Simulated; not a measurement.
# CH7NOSi + NH3: a complex and its separated parts


Computed with an electronic-structure code, Gaussian basis. Level: PBE0-D4/def2-TZVP structures, single points in def2-TZVPP, no counterpoise correction.

Levels: SPW92, PBE-D4, BLYP-D4, r2SCAN-D4, B97M-V, PBE0-D4, B3LYP-D4, r2SCAN0-D4, BHLYP-D4, CAM-B3LYP-D4, wB97X-V, wB97M-V, B2PLYP, PBE-QIDH, RPA on PBE, Hartree-Fock, MP2, CCSD, CCSD(T).

Correlated methods freeze the cores. B3LYP uses VWN-RPA correlation. B2PLYP carries no dispersion term here.

94 further runs of the same task are left out: 94 set aside as unsound or not needed.

## Step 1: The starting structure

The complex: 15 atoms, charge 0, spin multiplicity 1.

Atoms are counted from 1 here; the program's logs count them from 0.

Bond lengths: Si1–N2 2.016 Å, Si1–H3 1.540 Å, Si1–H4 1.511 Å, Si1–N5 1.719 Å, Si1–O7 1.736 Å, N2–H6 1.015 Å, N2–H9 1.015 Å, N2–H10 1.014 Å, N5–H11 1.005 Å, N5–H12 1.006 Å, O7–C8 1.394 Å, C8–H13 1.100 Å, C8–H14 1.095 Å, C8–H15 1.100 Å. Angles: N2–Si1–H3 81.7°, N2–Si1–H4 121.5°, N2–Si1–N5 113.7°, N2–Si1–O7 79.6°, H3–Si1–H4 94.8°, H3–Si1–N5 93.5°, H3–Si1–O7 161.1°, H4–Si1–N5 124.8°, H4–Si1–O7 92.6°, N5–Si1–O7 96.6°, Si1–N2–H6 109.3°, Si1–N2–H9 107.4°, Si1–N2–H10 111.1°, H6–N2–H9 110.5°, H6–N2–H10 110.6°, H9–N2–H10 108.0°, Si1–N5–H11 121.1°, Si1–N5–H12 122.4° and more.

As a file:

```
Si   -0.35965   -0.66869    0.17619
N     1.56973   -1.24426    0.27180
H    -0.58478   -2.19086    0.22503
H    -1.16092   -0.38341    1.42450
N    -0.95806   -0.52513   -1.42872
H     2.16590   -0.42262    0.27871
O     0.42729    0.87781    0.23384
C    -0.34254    2.01953    0.45069
H     1.75707   -1.81243   -0.54768
H     1.73969   -1.81444    1.09306
H    -1.53253   -1.24348   -1.83441
H    -1.05528    0.36387   -1.88994
H    -0.77723    2.40935   -0.48143
H     0.28266    2.80925    0.87991
H    -1.17114    1.82551    1.14846
```

Its parts: CH7NOSi holds atoms 1, 3, 4, 5, 7, 8, 11, 12, 13, 14, 15; NH3 holds atoms 2, 6, 9, 10. Each part counts its atoms afresh in its own runs.

## Step 2: Relaxing CH7NOSi alone

The input, relax-a/in.yaml:

```yaml
crystal:
  periodic: [false, false, false]
  atoms:
    - {symbol: Si, position_ang: [-0.359649, -0.668687, 0.176190]}
    - {symbol: H, position_ang: [-0.584780, -2.190860, 0.225033]}
    - {symbol: H, position_ang: [-1.160920, -0.383414, 1.424495]}
    - {symbol: N, position_ang: [-0.958064, -0.525132, -1.428722]}
    - {symbol: O, position_ang: [0.427288, 0.877810, 0.233844]}
    - {symbol: C, position_ang: [-0.342543, 2.019527, 0.450691]}
    - {symbol: H, position_ang: [-1.532535, -1.243481, -1.834413]}
    - {symbol: H, position_ang: [-1.055278, 0.363866, -1.889938]}
    - {symbol: H, position_ang: [-0.777230, 2.409346, -0.481431]}
    - {symbol: H, position_ang: [0.282659, 2.809255, 0.879905]}
    - {symbol: H, position_ang: [-1.171142, 1.825514, 1.148459]}
basis:
  gaussian: {orbitals: def2-TZVP}
hamiltonian: {xc: pbe0, dispersion: d4}
relax: {f_tol: 0.005, max_steps: 200}
```

On the command line:

```console
$ dft run in.yaml --threads 8 --pin off --events-out ev --progress --plain --max-ram 19148MiB
```

Standard output, shortened:

```text
Functional definition: PBE0
  name "PBE0"
  cite "Adamo & Barone, J. Chem. Phys. 110, 6158 (1999) doi:10.1063/1.478522"
  cite "Perdew, Burke & Ernzerhof, Phys. Rev. Lett. 77, 3865 (1996) doi:10.1103/PhysRevLett.77.3865"
  parent pbe
[...]
1062 factors; their error is unknown
[...]
mean field -12559.36015087 eV, -461.5479725042 hartree, gradient 2.1e-5 eV, S^2 0.000000; 0 other end points of the search recorded, 0 dependent functions left out
[...]
reference -12559.36018241 eV, -461.5479736636 hartree; 21, 21 occupied and 151, 151 virtual orbitals, 1062 factors
[...]
Atom 3 at    -1.312092    -0.628694    -1.412818 Å, force     0.000063    -0.001028    -0.000733 eV/Å
Atom 4 at     0.296660     0.673826     0.544298 Å, force    -0.004039     0.000685     0.000515 eV/Å
Atom 5 at    -0.128899     2.013496     0.503952 Å, force     0.001369     0.002708     0.000586 eV/Å
Atom 6 at    -0.739516    -0.807592    -2.220078 Å, force    -0.000494    -0.000020     0.000422 eV/Å
Atom 7 at    -2.201186    -0.228517    -1.656736 Å, force     0.000194     0.000332     0.000064 eV/Å
Atom 8 at    -0.373355     2.326061    -0.517865 Å, force     0.000453    -0.000546     0.002682 eV/Å
Atom 9 at     0.680963     2.645111     0.874004 Å, force    -0.002335    -0.001686    -0.001270 eV/Å
Atom 10 at    -1.010440     2.177493     1.136733 Å, force     0.002787    -0.001056    -0.001833 eV/Å
Dipole moment:    -0.209390     0.227559    -0.306831 e Å
```

Wall time 26 s (8 threads of Arm Neoverse V2, shared host).

Relaxation path: (the energy doesn't fall at every step)

```
step  energy from step 1 (eV)  largest force component (eV/Å)
   1                   0.0000                          2.4039
   2                  -0.6483                          1.5856
   3                  -0.9912                          1.0396
   4                  -1.2578                          0.6568
   5                  -1.3883                          0.5448
   6                  -1.4602                          0.2712
   7                  -1.4973                          0.2464
   8                  -1.4925                          1.9500
   9                  -1.5143                          0.1556
  10                  -1.5313                          0.1577
  11                  -1.5445                          0.8809
  12                  -1.5884                          0.2858
  13                  -1.6157                          0.2194
  14                  -1.6258                          0.0717
  15                  -1.6239                          0.0959
  16                  -1.6272                          0.0313
  17                  -1.6278                          0.0321
  18                  -1.6282                          0.0296
  19                  -1.6284                          0.0199
  20                  -1.6283                          0.0410
  21                  -1.6284                          0.0069
  22                  -1.6285                          0.0070
  23                  -1.6285                          0.0052
  24                  -1.6285                          0.0040
```

Close pairs (by a distance rule), those that changed most:

```
  bond  before (Å)  after (Å)  change (Å)
Si1–O5       1.736      1.645      -0.091
Si1–H2       1.540      1.479      -0.061
Si1–H3       1.511      1.489      -0.022
Si1–N4       1.719      1.706      -0.013
 O5–C6       1.394      1.406      +0.012
 C6–H9       1.100      1.096      -0.004
C6–H10       1.095      1.092      -0.003
C6–H11       1.100      1.097      -0.003
```

## Step 3: Relaxing NH3 alone

The input, relax-b/in.yaml:

```yaml
crystal:
  periodic: [false, false, false]
  atoms:
    - {symbol: N, position_ang: [1.569730, -1.244265, 0.271799]}
    - {symbol: H, position_ang: [2.165904, -0.422616, 0.278707]}
    - {symbol: H, position_ang: [1.757070, -1.812429, -0.547678]}
    - {symbol: H, position_ang: [1.739690, -1.814435, 1.093060]}
basis:
  gaussian: {orbitals: def2-TZVP}
hamiltonian: {xc: pbe0, dispersion: d4}
relax: {f_tol: 0.005, max_steps: 200}
```

On the command line:

```console
$ dft run in.yaml --threads 8 --pin off --events-out ev --progress --plain --max-ram 19148MiB
```

Standard output, shortened:

```text
[... 5 set-up lines as earlier in the session ...]
[...]
287 factors; their error is unknown
[...]
mean field -1537.78588249 eV, -56.5125888330 hartree, gradient 9.6e-6 eV, S^2 0.000000; 0 other end points of the search recorded, 0 dependent functions left out
[...]
Total energy: -1537.80844281 eV, -56.5134179091 hartree
Atom 0 at     1.538263    -1.241798     0.271235 Å, force     0.003619    -0.003952    -0.000220 eV/Å
Atom 1 at     2.170092    -0.450479     0.278832 Å, force    -0.001686    -0.002791    -0.000005 eV/Å
Atom 2 at     1.770583    -1.799752    -0.541315 Å, force    -0.001033     0.003441     0.002752 eV/Å
Atom 3 at     1.753455    -1.801716     1.087135 Å, force    -0.000900     0.003301    -0.002528 eV/Å
Dipole moment:     0.337587    -0.102091     0.003426 e Å
```

Run time: 0.55 s. Hardware: 8 threads of Arm Neoverse V2, shared host.

Along the way:

```
step  energy from step 1 (eV)  largest force component (eV/Å)
   1                   0.0000                          0.3557
   2                  -0.0101                          0.2295
   3                  -0.0133                          0.0820
   4                  -0.0135                          0.0107
   5                  -0.0135                          0.0040
```

Distances of close pairs at the start and the end, largest changes first:

```
 bond  before (Å)  after (Å)  change (Å)
N1–H2       1.015      1.013      -0.003
N1–H3       1.015      1.013      -0.002
N1–H4       1.014      1.013      -0.001
```

## Step 4: SPW92/def2-TZVPP

The input, parta/in.yaml:

```yaml
crystal:
  periodic: [false, false, false]
  atoms:
    - {symbol: Si, position_ang: [-0.697988, -0.584159, 0.177900]}
    - {symbol: H, position_ang: [0.153918, -1.768129, 0.421196]}
    - {symbol: H, position_ang: [-1.900260, -0.525153, 1.053529]}
    - {symbol: N, position_ang: [-1.312092, -0.628694, -1.412818]}
    - {symbol: O, position_ang: [0.296660, 0.673826, 0.544298]}
    - {symbol: C, position_ang: [-0.128899, 2.013496, 0.503952]}
    - {symbol: H, position_ang: [-0.739516, -0.807592, -2.220078]}
    - {symbol: H, position_ang: [-2.201186, -0.228517, -1.656736]}
    - {symbol: H, position_ang: [-0.373355, 2.326061, -0.517865]}
    - {symbol: H, position_ang: [0.680963, 2.645111, 0.874004]}
    - {symbol: H, position_ang: [-1.010440, 2.177493, 1.136733]}
basis:
  gaussian: {orbitals: def2-TZVPP}
hamiltonian: {xc: lda}
```

The input, partb/in.yaml:

```yaml
crystal:
  periodic: [false, false, false]
  atoms:
    - {symbol: N, position_ang: [1.538263, -1.241798, 0.271235]}
    - {symbol: H, position_ang: [2.170092, -0.450479, 0.278832]}
    - {symbol: H, position_ang: [1.770583, -1.799752, -0.541315]}
    - {symbol: H, position_ang: [1.753455, -1.801716, 1.087135]}
basis:
  gaussian: {orbitals: def2-TZVPP}
hamiltonian: {xc: lda}
```

Each run has its own folder and the same command.

On the command line:

```console
$ dft run in.yaml --threads 8 --pin off --events-out ev --progress --plain --max-ram 19148MiB
```

Log of parta, shortened:

```text
Functional definition: SPW92
  name "SPW92"
  cite "Dirac, Proc. Camb. Phil. Soc. 26, 376 (1930) doi:10.1017/S0305004100016108"
  cite "Slater, Phys. Rev. 81, 385 (1951) doi:10.1103/PhysRev.81.385"
  cite "Perdew & Wang, Phys. Rev. B 45, 13244 (1992) doi:10.1103/PhysRevB.45.13244"
[...]
1187 factors; their error is unknown
[...]
mean field -12500.22026016 eV, -459.3746216071 hartree, gradient 4.3e-5 eV, S^2 0.000000; 0 other end points of the search recorded, 0 dependent functions left out
reference -12500.22030053 eV, -459.3746230910 hartree; 21, 21 occupied and 212, 212 virtual orbitals, 1187 factors
Total energy: -12500.22030053 eV, -459.3746230910 hartree
```

Log of partb, shortened:

```text
[... 5 set-up lines as earlier in the session ...]
[...]
332 factors; their error is unknown
[...]
mean field -1526.58949099 eV, -56.1011290342 hartree, gradient 8.6e-5 eV, S^2 0.000000; 0 other end points of the search recorded, 0 dependent functions left out
reference -1526.58951038 eV, -56.1011297471 hartree; 5, 5 occupied and 68, 68 virtual orbitals, 332 factors
Total energy: -1526.58951038 eV, -56.1011297471 hartree
```

Wall times: 0.55 s (parta), 0.1 s (partb) on 8 threads of Arm Neoverse V2, shared host.

## Step 5: PBE-D4/def2-TZVPP

Each input of step 4 (parta, partb) changes in the same lines:

```diff
-hamiltonian: {xc: lda}
+hamiltonian: {xc: pbe, dispersion: d4}
```

Each run has its own folder and the same command.

On the command line:

```console
$ dft run in.yaml --threads 8 --pin off --events-out ev --progress --plain --max-ram 19148MiB
```

parta printed, shortened:

```text
Functional definition: PBE
  name "PBE"
[... 2 set-up lines as earlier in the session ...]
[...]
1187 factors; their error is unknown
[...]
mean field -12559.90180570 eV, -461.5678779524 hartree, gradient 3.8e-5 eV, S^2 0.000000; 0 other end points of the search recorded, 0 dependent functions left out
reference -12559.90184891 eV, -461.5678795401 hartree; 21, 21 occupied and 212, 212 virtual orbitals, 1187 factors
Total energy: -12560.08967298 eV, -461.5747819476 hartree
```

Output in partb, shortened:

```text
[... 4 set-up lines as earlier in the session ...]
[...]
332 factors; their error is unknown
[...]
mean field -1537.73163411 eV, -56.5105952417 hartree, gradient 6.2e-5 eV, S^2 0.000000; 0 other end points of the search recorded, 0 dependent functions left out
reference -1537.73165446 eV, -56.5105959894 hartree; 5, 5 occupied and 68, 68 virtual orbitals, 332 factors
Total energy: -1537.74303322 eV, -56.5110141513 hartree
```

Wall times: 0.85 s (parta), 0.15 s (partb) on 8 threads of Arm Neoverse V2, shared host.

## Step 6: BLYP-D4/def2-TZVPP

Each input of step 5 (parta, partb) changes in the same lines:

```diff
-hamiltonian: {xc: pbe, dispersion: d4}
+hamiltonian: {xc: {name: BLYP}, dispersion: d4}
```

One command serves all of them, each in its own folder.

On the command line:

```console
$ dft run in.yaml --threads 8 --pin off --events-out ev --progress --plain --max-ram 19148MiB
```

Output in parta, shortened:

```text
Functional definition: BLYP
  name "BLYP"
  cite "Becke, Phys. Rev. A 38, 3098 (1988) doi:10.1103/PhysRevA.38.3098"
  cite "Lee, Yang & Parr, Phys. Rev. B 37, 785 (1988) doi:10.1103/PhysRevB.37.785"
[...]
1187 factors; their error is unknown
[...]
mean field -12568.08272925 eV, -461.8685213475 hartree, gradient 3.7e-5 eV, S^2 0.000000; 0 other end points of the search recorded, 0 dependent functions left out
reference -12568.08309644 eV, -461.8685348415 hartree; 21, 21 occupied and 212, 212 virtual orbitals, 1187 factors
Total energy: -12568.49984851 eV, -461.8838501976 hartree
```

Log of partb, shortened:

```text
[... 4 set-up lines as earlier in the session ...]
[...]
332 factors; their error is unknown
[...]
mean field -1539.10802113 eV, -56.5611765316 hartree, gradient 6.1e-5 eV, S^2 0.000000; 0 other end points of the search recorded, 0 dependent functions left out
reference -1539.10820670 eV, -56.5611833513 hartree; 5, 5 occupied and 68, 68 virtual orbitals, 332 factors
Total energy: -1539.13565801 eV, -56.5621921681 hartree
```

Wall times: 0.85 s (parta), 0.15 s (partb) on 8 threads of Arm Neoverse V2, shared host.

## Step 7: r2SCAN-D4/def2-TZVPP

Each input of step 6 (parta, partb) changes in the same lines:

```diff
-hamiltonian: {xc: {name: BLYP}, dispersion: d4}
+hamiltonian: {xc: r2scan, dispersion: d4}
```

Each run has its own folder and the same command.

On the command line:

```console
$ dft run in.yaml --threads 8 --pin off --events-out ev --progress --plain --max-ram 19148MiB
```

parta printed, shortened:

```text
Functional definition: r2SCAN
  name "r2SCAN"
  cite "Furness, Kaplan, Ning, Perdew & Sun, J. Phys. Chem. Lett. 11, 8208 (2020) doi:10.1021/acs.jpclett.0c02405"
  cite "Furness, Kaplan, Ning, Perdew & Sun, J. Phys. Chem. Lett. 11, 9248 (2020) doi:10.1021/acs.jpclett.0c03077"
  parent r2scan
[...]
1187 factors; their error is unknown
[...]
mean field -12566.49006798 eV, -461.8099921255 hartree, gradient 3.5e-5 eV, S^2 0.000000; 0 other end points of the search recorded, 0 dependent functions left out
reference -12566.49008069 eV, -461.8099925924 hartree; 21, 21 occupied and 212, 212 virtual orbitals, 1187 factors
Total energy: -12566.53708975 eV, -461.8117201434 hartree
```

Output in partb, shortened:

```text
[... 5 set-up lines as earlier in the session ...]
[...]
332 factors; their error is unknown
[...]
mean field -1538.76471755 eV, -56.5485603578 hartree, gradient 3.3e-5 eV, S^2 0.000000; 0 other end points of the search recorded, 0 dependent functions left out
reference -1538.76472401 eV, -56.5485605951 hartree; 5, 5 occupied and 68, 68 virtual orbitals, 332 factors
Total energy: -1538.76743716 eV, -56.5486603018 hartree
```

Times: 1.6 s (parta), 0.35 s (partb) on 8 threads of Arm Neoverse V2, shared host.

## Step 8: B97M-V/def2-TZVPP

Each input of step 7 (parta, partb) changes in the same lines:

```diff
-hamiltonian: {xc: r2scan, dispersion: d4}
+hamiltonian: {xc: {name: B97M-V}}
```

Each run has its own folder and the same command.

On the command line:

```console
$ dft run in.yaml --threads 8 --pin off --events-out ev --progress --plain --max-ram 19148MiB
```

parta printed, shortened:

```text
Functional definition: B97M-V
  name "B97M-V"
  cite "Mardirossian & Head-Gordon, J. Chem. Phys. 142, 074111 (2015) doi:10.1063/1.4907719"
  cite "Becke, J. Chem. Phys. 107, 8554 (1997) doi:10.1063/1.475007"
  cite "Vydrov & Van Voorhis, J. Chem. Phys. 133, 244103 (2010) doi:10.1063/1.3521275"
  # Of w^i u^j: cxij and so on, Table III.
[...]
  gx(w, u) = cx00 + cx01*u + cx02*u^2 + (cx10 + cx11*u)*w
[...]
  gos(w, u) = cos00 + cos01*u + cos03*u^3 + cos10*w + cos32*w^3*u^2
[...]
      + integral(e_c_pw_mod_opposite_spin*gos(b97_w_opposite, b97_u_opposite)) + vv10(b, c)
1187 factors; their error is unknown
[...]
mean field -12566.88030573 eV, -461.8243330983 hartree, gradient 2.5e-5 eV, S^2 0.000000; 0 other end points of the search recorded, 0 dependent functions left out
reference -12566.88036883 eV, -461.8243354171 hartree; 21, 21 occupied and 212, 212 virtual orbitals, 1187 factors
Total energy: -12566.88036883 eV, -461.8243354171 hartree
```

Log of partb, shortened:

```text
[... 5 set-up lines as earlier in the session ...]
  # Of w^i u^j: cxij and so on, Table III.
[...]
  gx(w, u) = cx00 + cx01*u + cx02*u^2 + (cx10 + cx11*u)*w
[...]
  gos(w, u) = cos00 + cos01*u + cos03*u^3 + cos10*w + cos32*w^3*u^2
[...]
      + integral(e_c_pw_mod_opposite_spin*gos(b97_w_opposite, b97_u_opposite)) + vv10(b, c)
332 factors; their error is unknown
[...]
mean field -1539.38740677 eV, -56.5714437645 hartree, gradient 4.5e-5 eV, S^2 0.000000; 0 other end points of the search recorded, 0 dependent functions left out
reference -1539.38743960 eV, -56.5714449709 hartree; 5, 5 occupied and 68, 68 virtual orbitals, 332 factors
Total energy: -1539.38743960 eV, -56.5714449709 hartree
```

Times: 3.2 s (parta), 0.35 s (partb) on 8 threads of Arm Neoverse V2, shared host.

[end of part 1 of 3]
